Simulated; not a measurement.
# TiO2: properties at the relaxed cell, part 3 of 3

This session takes TiO2 and sets out to compare with the cell as listed, compute the optical spectrum and measure the bulk modulus from energies at several volumes.

DFT r2SCAN, scalar-relativistic, plane waves, PAW. Earlier steps stand in the parts before.

## (6) Point at V/V0 = 1.03

input.yaml

```yaml
crystal:
  lattice:
    - [4.8515800494, 0.0, -0.001672561]
    - [0.0, 4.9143038605, 0.0]
    - [-0.8715824693, 0.0, 5.0154378819]
  atoms:
    - { symbol: Ti, position: [0.2770023645, 0.4455126414, 0.7145424965] }
    - { symbol: Ti, position: [0.7229976355, 0.9455126414, 0.7854575035] }
    - { symbol: Ti, position: [0.7229976355, 0.5544873586, 0.2854575035] }
    - { symbol: Ti, position: [0.2770023645, 0.0544873586, 0.2145424965] }
    - { symbol: O, position: [0.4463054598, 0.7420254003, 0.9633571886] }
    - { symbol: O, position: [0.5536945402, 0.2420254003, 0.5366428114] }
    - { symbol: O, position: [0.5536945402, 0.2579745997, 0.0366428114] }
    - { symbol: O, position: [0.4463054598, 0.7579745997, 0.4633571886] }
    - { symbol: O, position: [0.0635040139, 0.3223115323, 0.3522448144] }
    - { symbol: O, position: [0.9364959861, 0.8223115323, 0.1477551856] }
    - { symbol: O, position: [0.9364959861, 0.6776884677, 0.6477551856] }
    - { symbol: O, position: [0.0635040139, 0.1776884677, 0.8522448144] }
basis:
  ecutwfc: 500
kpoints:
  mp_grid: { grid: [6, 6, 6] }
hamiltonian:
  xc: r2scan
scf:
  occupations: { method: gaussian, width: 0.02 }
output:
  forces: true
  stress: true
  eigenvalues: true
relax:
  adjacent_minimum: "off"
  f_tol: 0.01
  max_steps: 30
  cell: { stress_tol: 0.1, fix: [volume] }
```

Run with:

```
$ dft run input.yaml --threads 2 --pin off --max-ram 5120MiB --backend cpu --events-out ev --progress --plain --runs-dir out
```

What it wrote:

```text
Warning: RAYON_NUM_THREADS=2 ignored (pool sized by the plan → 2); use --threads N
Engine: dft, x86_64-unknown-linux-gnu
Pseudopotentials: kind: paw
Pseudopotential: Ti, paw, valence charge 12, recommended cutoff 500 eV (meta_gga), Ti.paw
Pseudopotential: O, paw, valence charge 6, recommended cutoff 500 eV (meta_gga), O.paw
Functional definition: r2SCAN
  parameter k0 = 0.174
  parameter k1 = 0.065
  parameter a1 = 4.9479
  exchange = r2scan_x(k0 = k0, k1 = k1, a1 = a1)
  correlation = r2scan_c
Crystal: 12 atoms, lattice volume = 119.572 Å³
Basis set: ecut = 500 eV, 3029 PW (Γ), exchange–correlation on 144×144×160 points (64 copies of the dense FFT grid, shifted against one another)
Bands: 60, of which v1, the nominal top of the filled ones, is band 48 counted from 1 (47 counted from 0)
Symmetry: 4 space group operations
Space group: P21/c (ITA 14), of the structure as read, at distance tolerance 4.9e-5 Å
k-points: 80 of 216
Non-local potential: Ti, projectors of the file, l = 0: 3, l = 1: 2, l = 2: 3, l = 3: 1
Non-local potential: O, projectors of the file, l = 0: 2, l = 1: 2, l = 2: 1
PAW form: soft (Blöchl's): semilocal exchange-correlation on the pseudo side does not see the compensation charge
PAW frozen core: Ti, regenerated for the run's functional (the file was generated under x = pbe(κ = 0.804, μ = 0.2195149727645171), c = pbe(β = 0.06672455060314922))
PAW frozen core: O, regenerated for the run's functional (the file was generated under x = pbe(κ = 0.804, μ = 0.2195149727645171), c = pbe(β = 0.06672455060314922))
PAW one-centre angular grid: Ti, 590 points (default); XC on 160 Gauss nodes
PAW one-centre angular grid: O, 302 points (default); XC on 160 Gauss nodes
Initial density: superposition of atomic densities (neutral atoms: chi_scale 0, normalization atom), corrected by the library's trained network
Initial wavefunctions: pseudopotential atomic-orbital guess
Functional: x = r2scan, c = r2scan; τ floored in thin density (d = 2e-4 eV/Å³)
SCF iter   1: F=—  HF=-14584.597739 eV  |F-HF|=—  |Δ(HF+E_count)|=         —  Δρ=2.66e-2  dr2=9.87e-1  dr2_τ=7.40e-1  ethr=1.77e-3  ⟨swp⟩=5.5  Hψ=18005  notcnv=0
preconditioner: auto → Resta (q_TF=auto, 2.630 Å⁻¹)  ε∞=7.4  [insulator: Δε(μ)=3.030 eV  Ē_g=10.742 eV  σ=0.020 eV  W_gap=1.00  n_scr=34 (ndim 8)  ℏωp=27.2 eV  f_vac=0.026  D(μ)=0.00/eV (n_scr^D=0)  ε∞_Penn≈7.4]
SCF iter   2: F=—  HF=-14584.765141 eV  |F-HF|=—  |Δ(HF+E_count)|=   1.67e-1  Δρ=1.33e-2  dr2=1.14e-1  dr2_τ=5.66e-2  ethr=1.03e-3  ⟨swp⟩=3.1  Hψ=9821  notcnv=0  defer=489
SCF iter   3: F=—  HF=-14584.752824 eV  |F-HF|=—  |Δ(HF+E_count)|=   1.23e-2  Δρ=4.45e-3  dr2=1.33e-2  dr2_τ=1.26e-3  ethr=1.19e-4  ⟨swp⟩=2.0  Hψ=7037  notcnv=0  defer=489
SCF iter   4: F=—  HF=-14584.754175 eV  |F-HF|=—  |Δ(HF+E_count)|=   1.35e-3  Δρ=1.43e-3  dr2=1.61e-3  dr2_τ=2.84e-4  ethr=1.39e-5  ⟨swp⟩=2.0  Hψ=6698  notcnv=0  defer=489
SCF iter   5: F=—  HF=-14584.754217 eV  |F-HF|=—  |Δ(HF+E_count)|=   4.19e-5  Δρ=3.83e-4  dr2=1.39e-4  dr2_τ=2.22e-5  ethr=1.67e-6  ⟨swp⟩=2.0  Hψ=7166  notcnv=0  defer=489
SCF iter   6: F=—  HF=-14584.754214 eV  |F-HF|=—  |Δ(HF+E_count)|=   3.13e-6  Δρ=1.42e-4  dr2=3.75e-5  dr2_τ=2.68e-6  ethr=1.45e-7  ⟨swp⟩=2.0  Hψ=6849  notcnv=0  defer=489
SCF iter   7: F=—  HF=-14584.754213 eV  |F-HF|=—  |Δ(HF+E_count)|=   1.72e-7  Δρ=3.25e-5  dr2=1.47e-6  dr2_τ=6.89e-8  ethr=3.91e-8  ⟨swp⟩=2.0  Hψ=6550  notcnv=0  defer=489
SCF iter   8: F=—  HF=-14584.754214 eV  |F-HF|=—  |Δ(HF+E_count)|=   3.13e-7  Δρ=9.64e-6  dr2=1.25e-7  dr2_τ=8.37e-9  ethr=1.53e-9  ⟨swp⟩=2.0  Hψ=6792  notcnv=0  defer=489
SCF iter   9: F=-14584.754214 eV  HF=-14584.754214 eV  |F-HF|=1.11e-9  |Δ(HF+E_count)|=   5.16e-9  Δρ=1.93e-6  dr2=4.96e-9  dr2_τ=2.85e-10  ethr=1.04e-10  ⟨swp⟩=10.0  Hψ=19096  notcnv=0
SCF 1 converged in 9 iterations: F = -14584.754214 eV  dr2 = 4.96e-9
relax step   1: F+E_penalty+E_count = -14584.75421371 eV  Δ(F+E_penalty+E_count) = +0.000e0 eV  max|allowed force component| = 1.622e-1 eV/Å  Δτ_max = 0.0000 Å  P = -7.408 GPa  Ω = 119.572 Å³  fix = [volume]  reactions: volume -7.408 GPa  (9 SCF iters, dr2 threshold 1.00e-7 eV, accepted)
Initial density: handed on by an earlier stage of this run
Initial wavefunctions: those handed on with the density
iter 1 solved again at ethr=1.36e-6 eV; its pass at ethr=3.10e-3 eV (dr2=1.31e-3 eV) is discarded
SCF iter   1: F=—  HF=-14584.757678 eV  |F-HF|=—  |Δ(HF+E_count)|=         —  Δρ=1.38e-3  dr2=1.22e-3  dr2_τ=3.44e-2  ethr=1.36e-6  ⟨swp⟩=2.5  Hψ=22860  notcnv=0
preconditioner: auto → Resta (q_TF=auto, 2.630 Å⁻¹)  ε∞=7.9  [insulator: Δε(μ)=2.650 eV  Ē_g=10.350 eV  σ=0.020 eV  W_gap=1.00  n_scr=34 (ndim 8)  ℏωp=27.2 eV  f_vac=0.028  D(μ)=0.00/eV (n_scr^D=0)  ε∞_Penn≈7.9]
SCF iter   2: F=—  HF=-14584.761954 eV  |F-HF|=—  |Δ(HF+E_count)|=   4.28e-3  Δρ=7.09e-4  dr2=3.39e-4  dr2_τ=5.18e-5  ethr=1.27e-6  ⟨swp⟩=2.1  Hψ=9261  notcnv=0
SCF iter   3: F=—  HF=-14584.761982 eV  |F-HF|=—  |Δ(HF+E_count)|=   2.81e-5  Δρ=3.43e-4  dr2=9.98e-5  dr2_τ=1.24e-5  ethr=3.53e-7  ⟨swp⟩=2.4  Hψ=6798  notcnv=0
SCF iter   4: F=—  HF=-14584.761996 eV  |F-HF|=—  |Δ(HF+E_count)|=   1.36e-5  Δρ=1.65e-4  dr2=2.83e-5  dr2_τ=4.21e-6  ethr=1.04e-7  ⟨swp⟩=2.0  Hψ=7372  notcnv=0
SCF iter   5: F=—  HF=-14584.761995 eV  |F-HF|=—  |Δ(HF+E_count)|=   1.21e-6  Δρ=5.26e-5  dr2=1.60e-6  dr2_τ=2.23e-7  ethr=2.94e-8  ⟨swp⟩=2.0  Hψ=6691  notcnv=0
SCF iter   6: F=-14584.761996 eV  HF=-14584.761996 eV  |F-HF|=2.56e-7  |Δ(HF+E_count)|=   1.20e-6  Δρ=1.92e-5  dr2=3.95e-7  dr2_τ=5.48e-8  ethr=1.25e-9  ⟨swp⟩=6.0  Hψ=18841  notcnv=0
SCF 2 converged in 6 iterations: F = -14584.761996 eV  dr2 = 3.95e-7
relax step   2: F+E_penalty+E_count = -14584.76199566 eV  Δ(F+E_penalty+E_count) = -7.782e-3 eV  max|allowed force component| = 1.116e-1 eV/Å  Δτ_max = 0.0123 Å  P = -6.808 GPa  Ω = 119.572 Å³  energy of the carried Pulay correction = +2.928e-17 eV  fix = [volume]  reactions: volume -6.808 GPa  (6 SCF iters, dr2 threshold 1.20e-6 eV, accepted)
Basis set: ecut = 500 eV, 3021 PW (Γ), exchange–correlation on 144×144×160 points (64 copies of the dense FFT grid, shifted against one another)
iter 1 solved again at ethr=2.01e-6 eV; its pass at ethr=3.10e-3 eV (dr2=1.93e-3 eV) is discarded
SCF iter   1: F=—  HF=-14584.766269 eV  |F-HF|=—  |Δ(HF+E_count)|=         —  Δρ=1.62e-3  dr2=1.93e-3  dr2_τ=4.23e-2  ethr=2.01e-6  ⟨swp⟩=2.7  Hψ=20593  notcnv=0
preconditioner: auto → Resta (q_TF=auto, 2.630 Å⁻¹)  ε∞=7.9  [insulator: Δε(μ)=2.669 eV  Ē_g=10.365 eV  σ=0.020 eV  W_gap=1.00  n_scr=34 (ndim 8)  ℏωp=27.2 eV  f_vac=0.028  D(μ)=0.00/eV (n_scr^D=0)  ε∞_Penn≈7.9]
SCF iter   2: F=—  HF=-14584.769832 eV  |F-HF|=—  |Δ(HF+E_count)|=   3.56e-3  Δρ=9.15e-4  dr2=6.95e-4  dr2_τ=6.09e-5  ethr=2.01e-6  ⟨swp⟩=2.2  Hψ=9080  notcnv=0
SCF iter   3: F=—  HF=-14584.769827 eV  |F-HF|=—  |Δ(HF+E_count)|=   5.99e-6  Δρ=4.17e-4  dr2=1.67e-4  dr2_τ=3.04e-5  ethr=7.24e-7  ⟨swp⟩=2.0  Hψ=7310  notcnv=0
SCF iter   4: F=—  HF=-14584.769833 eV  |F-HF|=—  |Δ(HF+E_count)|=   6.13e-6  Δρ=1.56e-4  dr2=1.84e-5  dr2_τ=3.39e-6  ethr=1.74e-7  ⟨swp⟩=2.0  Hψ=7323  notcnv=0
SCF iter   5: F=—  HF=-14584.769837 eV  |F-HF|=—  |Δ(HF+E_count)|=   4.28e-6  Δρ=8.10e-5  dr2=3.58e-6  dr2_τ=4.76e-7  ethr=1.92e-8  ⟨swp⟩=2.0  Hψ=6543  notcnv=0
SCF iter   6: F=—  HF=-14584.769840 eV  |F-HF|=—  |Δ(HF+E_count)|=   2.93e-6  Δρ=3.87e-5  dr2=1.63e-6  dr2_τ=2.10e-7  ethr=8.11e-10  ⟨swp⟩=6.7  Hψ=19732  notcnv=0
SCF iter   7: F=-14584.769840 eV  HF=-14584.769840 eV  |F-HF|=1.24e-8  |Δ(HF+E_count)|=   1.92e-7  Δρ=8.54e-6  dr2=4.17e-8  dr2_τ=3.81e-9  ethr=8.11e-10  ⟨swp⟩=5.0  Hψ=18044  notcnv=0
SCF 3 converged in 7 iterations: F = -14584.769840 eV  dr2 = 4.17e-8
relax step   3: F+E_penalty+E_count = -14584.76983967 eV  Δ(F+E_penalty+E_count) = -7.844e-3 eV  max|allowed force component| = 9.200e-2 eV/Å  Δτ_max = 0.0134 Å  P = -6.268 GPa  Ω = 119.572 Å³  energy of the carried Pulay correction = +5.855e-17 eV  fix = [volume]  reactions: volume -6.268 GPa  (7 SCF iters, dr2 threshold 7.79e-7 eV, accepted)
iter 1 solved again at ethr=2.01e-5 eV; its pass at ethr=3.10e-3 eV (dr2=1.93e-2 eV) is discarded
SCF iter   1: F=—  HF=-14584.734239 eV  |F-HF|=—  |Δ(HF+E_count)|=         —  Δρ=5.18e-3  dr2=1.93e-2  dr2_τ=4.56e-1  ethr=2.01e-5  ⟨swp⟩=3.2  Hψ=22187  notcnv=0
preconditioner: auto → Resta (q_TF=auto, 2.630 Å⁻¹)  ε∞=7.8  [insulator: Δε(μ)=2.742 eV  Ē_g=10.416 eV  σ=0.020 eV  W_gap=1.00  n_scr=32 (ndim 8)  ℏωp=27.2 eV  f_vac=0.028  D(μ)=0.00/eV (n_scr^D=0)  ε∞_Penn≈7.8]
SCF iter   2: F=—  HF=-14584.781871 eV  |F-HF|=—  |Δ(HF+E_count)|=   4.76e-2  Δρ=2.95e-3  dr2=7.14e-3  dr2_τ=5.82e-4  ethr=2.01e-5  ⟨swp⟩=2.1  Hψ=9200  notcnv=0
SCF iter   3: F=—  HF=-14584.782171 eV  |F-HF|=—  |Δ(HF+E_count)|=   3.00e-4  Δρ=1.83e-3  dr2=3.64e-3  dr2_τ=4.74e-4  ethr=7.44e-6  ⟨swp⟩=2.1  Hψ=8331  notcnv=0
SCF iter   4: F=—  HF=-14584.781830 eV  |F-HF|=—  |Δ(HF+E_count)|=   3.41e-4  Δρ=4.73e-4  dr2=1.28e-4  dr2_τ=3.28e-5  ethr=3.79e-6  ⟨swp⟩=2.0  Hψ=7670  notcnv=0
SCF iter   5: F=—  HF=-14584.781939 eV  |F-HF|=—  |Δ(HF+E_count)|=   1.09e-4  Δρ=2.67e-4  dr2=3.53e-5  dr2_τ=4.76e-6  ethr=1.34e-7  ⟨swp⟩=2.0  Hψ=7120  notcnv=0
SCF iter   6: F=—  HF=-14584.781971 eV  |F-HF|=—  |Δ(HF+E_count)|=   3.25e-5  Δρ=5.00e-5  dr2=1.44e-6  dr2_τ=2.38e-7  ethr=3.68e-8  ⟨swp⟩=2.0  Hψ=7372  notcnv=0
SCF iter   7: F=-14584.781972 eV  HF=-14584.781972 eV  |F-HF|=3.87e-8  |Δ(HF+E_count)|=   5.28e-7  Δρ=2.13e-5  dr2=3.31e-7  dr2_τ=4.74e-8  ethr=5.51e-10  ⟨swp⟩=5.4  Hψ=16959  notcnv=0
SCF 4 converged in 7 iterations: F = -14584.781972 eV  dr2 = 3.31e-7
relax step   4: F+E_penalty+E_count = -14584.78197184 eV  Δ(F+E_penalty+E_count) = -1.213e-2 eV  max|allowed force component| = 9.942e-2 eV/Å  Δτ_max = 0.0437 Å  P = -4.591 GPa  Ω = 119.572 Å³  energy of the carried Pulay correction = +2.928e-17 eV  fix = [volume]  reactions: volume -4.591 GPa  (7 SCF iters, dr2 threshold 5.29e-7 eV, accepted)
iter 1 solved again at ethr=1.32e-5 eV; its pass at ethr=3.10e-3 eV (dr2=1.27e-2 eV) is discarded
SCF iter   1: F=—  HF=-14584.762008 eV  |F-HF|=—  |Δ(HF+E_count)|=         —  Δρ=4.46e-3  dr2=1.28e-2  dr2_τ=5.04e-1  ethr=1.32e-5  ⟨swp⟩=3.0  Hψ=23558  notcnv=0
preconditioner: auto → Resta (q_TF=auto, 2.630 Å⁻¹)  ε∞=7.8  [insulator: Δε(μ)=2.766 eV  Ē_g=10.440 eV  σ=0.020 eV  W_gap=1.00  n_scr=34 (ndim 8)  ℏωp=27.2 eV  f_vac=0.027  D(μ)=0.00/eV (n_scr^D=0)  ε∞_Penn≈7.8]
SCF iter   2: F=—  HF=-14584.785638 eV  |F-HF|=—  |Δ(HF+E_count)|=   2.36e-2  Δρ=2.50e-3  dr2=4.91e-3  dr2_τ=4.10e-4  ethr=1.32e-5  ⟨swp⟩=2.1  Hψ=9282  notcnv=0
SCF iter   3: F=—  HF=-14584.785619 eV  |F-HF|=—  |Δ(HF+E_count)|=   1.94e-5  Δρ=1.24e-3  dr2=1.41e-3  dr2_τ=2.38e-4  ethr=5.12e-6  ⟨swp⟩=2.0  Hψ=7965  notcnv=0
SCF iter   4: F=—  HF=-14584.785715 eV  |F-HF|=—  |Δ(HF+E_count)|=   9.57e-5  Δρ=4.74e-4  dr2=1.35e-4  dr2_τ=2.86e-5  ethr=1.47e-6  ⟨swp⟩=2.0  Hψ=8069  notcnv=0
SCF iter   5: F=—  HF=-14584.785786 eV  |F-HF|=—  |Δ(HF+E_count)|=   7.15e-5  Δρ=2.78e-4  dr2=3.81e-5  dr2_τ=5.43e-6  ethr=1.41e-7  ⟨swp⟩=2.0  Hψ=6775  notcnv=0
SCF iter   6: F=—  HF=-14584.785834 eV  |F-HF|=—  |Δ(HF+E_count)|=   4.77e-5  Δρ=1.33e-4  dr2=1.77e-5  dr2_τ=2.69e-6  ethr=3.97e-8  ⟨swp⟩=2.0  Hψ=7306  notcnv=0
Step cancelled. What follows is not a result of the run: it is the report of the last solve that finished, which converged after 7 SCF iterations.
Free energy (F): -14584.781972 eV
Harris-Foulkes:  -14584.781972 eV  (|F-HF|=3.87e-8)
Internal energy: -14584.781972 eV  (E = F + TS)
E sigma→0 (E₀):  -14584.781972 eV
Fermi energy:    10.853562 eV
--- Per-component energies (eV) ---
  E_band       = -799.871118
  E_kinetic    = 2502.134877
  E_local      = -5836.808281  (includes V_loc(G=0)·N_el)
  E_nonlocal   = 385.930519
  E_hartree    = 2220.654507
  E_xc         = -966.267819
  E_vxc        = -1386.667408  (∫ρ·V_xc dr)
  E_paw        = -5494.958360  (= ΣΔE_a)
  E_vpaw       = -996.608748  (= ΣTr[D̂ρ^β])
  E_aug_tail   = 0.008647  (compensation charges beyond the density's cutoff)
  E_vtau       = 90.833748  (kinetic-family band-sum trace: ∫τ·v_τ [+ j·A + Jᵃ·Aᵃ] dr)
  E_ewald      = -7394.206706
  E_core_change = -1.269356  (= ΣΔE_core)
  E_smearing   = -0.000000  (= −TS)
  E_closure    = 0.000000  (closes the sum)
  Σ components = -14584.781972   (vs F -14584.781972, Δ=0.00e0)
--- Forces (eV/Å), atoms counted from 1 ---
  atom   1  Ti    -0.09942030    -0.02835496     0.02659668
  atom   2  Ti     0.09942030    -0.02835496    -0.02659668
  atom   3  Ti     0.09942030     0.02835496    -0.02659668
  atom   4  Ti    -0.09942030     0.02835496     0.02659668
  atom   5  O     -0.06213424     0.00426742    -0.00369716
  atom   6  O      0.06213424     0.00426742     0.00369716
  atom   7  O      0.06213424    -0.00426742     0.00369716
  atom   8  O     -0.06213424    -0.00426742    -0.00369716
  atom   9  O     -0.02952108    -0.02959540     0.00737557
  atom  10  O      0.02952108    -0.02959540    -0.00737557
  atom  11  O      0.02952108     0.02959540    -0.00737557
  atom  12  O     -0.02952108     0.02959540     0.00737557
  max |Σ_I F_I| component: 3.47e-18 eV/Å
--- Stress (GPa, compression-positive) ---
       -4.657105       0.000000       0.012325
        0.000000      -4.769412      -0.000000
        0.012321      -0.000000      -4.700543
  P = ⅓ Tr σ = -4.7090 GPa (-47.090 kbar)
--- Band table (eV; the first three rows and the last of 80) ---
  k-point 0: bands = ["-49.4303", "-49.3989", "-49.3952", "-49.3947", "-24.7725", "-24.7671", "-24.7289", "-24.6878", "-24.5878", "-24.5665", "-24.5575", "-24.5444", "-24.5133", "-24.5098", "-24.4663", "-24.4383", "-9.9589", "-8.4198", "-8.2903", "-8.0425", "-8.0318", "-8.0305", "-8.0281", "-7.8035", "3.8402", "3.8445", "4.5240", "4.5471", "4.5964", "4.7852", "5.3181", "5.8810", "5.9790", "5.9858", "6.2194", "6.5326", "7.0922", "7.3079", "7.4858", "7.5133", "7.7593", "8.1823", "8.2107", "8.4964", "8.6900", "8.8593", "9.3719", "9.4755", "12.2748", "12.4306", "12.7130", "12.8503", "12.9646", "13.1092", "13.3850", "13.6283", "13.7200", "14.0944", "14.4246", "14.4621"]
  k-point 1: bands = ["-49.4280", "-49.3985", "-49.3981", "-49.3945", "-24.7615", "-24.7505", "-24.7284", "-24.6936", "-24.5948", "-24.5725", "-24.5655", "-24.5426", "-24.5079", "-24.5035", "-24.4680", "-24.4534", "-9.8680", "-8.5384", "-8.2627", "-8.0838", "-8.0673", "-8.0019", "-7.9968", "-7.8155", "3.8966", "3.9607", "4.5620", "4.6013", "4.7693", "4.8820", "5.2848", "5.7903", "5.8099", "6.1101", "6.3591", "6.6067", "7.0234", "7.1032", "7.4739", "7.6194", "7.6619", "8.0112", "8.3062", "8.3148", "8.6344", "8.7299", "9.2217", "9.4032", "12.2861", "12.5043", "12.7066", "12.8104", "13.0042", "13.1393", "13.4690", "13.6262", "13.7816", "13.9205", "14.4576", "14.5528"]
  k-point 2: bands = ["-49.4217", "-49.4045", "-49.3976", "-49.3952", "-24.7310", "-24.7257", "-24.7138", "-24.6983", "-24.6338", "-24.5934", "-24.5582", "-24.5305", "-24.5054", "-24.5026", "-24.4805", "-24.4727", "-9.6132", "-8.8522", "-8.1913", "-8.1106", "-8.0850", "-8.0135", "-7.9647", "-7.8616", "4.0701", "4.2590", "4.5699", "4.6163", "5.1571", "5.1711", "5.3565", "5.5690", "5.5762", "6.3453", "6.6008", "6.6527", "6.8980", "6.9747", "7.2522", "7.3121", "7.7673", "7.8576", "7.8710", "8.2535", "8.4148", "8.8074", "8.8534", "9.2296", "12.3482", "12.6288", "12.6592", "12.7750", "13.0981", "13.1790", "13.5663", "13.5850", "13.8296", "13.9281", "14.4560", "14.5567"]
  k-point 79: bands = ["-49.4096", "-49.4096", "-49.3999", "-49.3999", "-24.7582", "-24.7582", "-24.7458", "-24.7458", "-24.5973", "-24.5973", "-24.5014", "-24.5014", "-24.4987", "-24.4987", "-24.4739", "-24.4739", "-8.9090", "-8.9090", "-8.4694", "-8.4694", "-8.0730", "-8.0730", "-7.9761", "-7.9761", "4.8572", "4.8572", "4.9044", "4.9044", "5.1415", "5.1415", "5.5735", "5.5735", "6.2446", "6.2446", "6.4786", "6.4786", "6.9297", "6.9297", "6.9710", "6.9710", "7.5116", "7.5116", "8.1226", "8.1226", "8.3015", "8.3015", "8.5505", "8.5505", "12.4861", "12.4861", "12.7463", "12.7463", "13.1704", "13.1704", "13.2544", "13.2544", "13.5781", "13.5781", "13.7931", "13.7931"]
End of that report.
Error: SIGTERM received: cancelled by the caller after 6 completed SCF iterations
```

Run time: 5.4 min. Hardware: 2 threads of AMD EPYC (Zen 3), shared host.

It was stopped at the time limit.

## (7) Results

This closing draws on all 3 parts.

| quantity | value |
| --- | --- |
| listed cell | 0.5 meV/atom above the relaxed cell, -1.5 GPa, gap 2.66 eV |
| listed cell, atoms relaxed | 0.1 meV/atom above the relaxed cell, -0.6 GPa, gap 2.71 eV |

**Reading.** Held at the listed cell, the crystal is under -0.6 GPa and lies 0.1 meV/atom higher.

These are semilocal Kohn-Sham gaps, which aren't the measured quantity. Such gaps usually fall short of the measured ones.
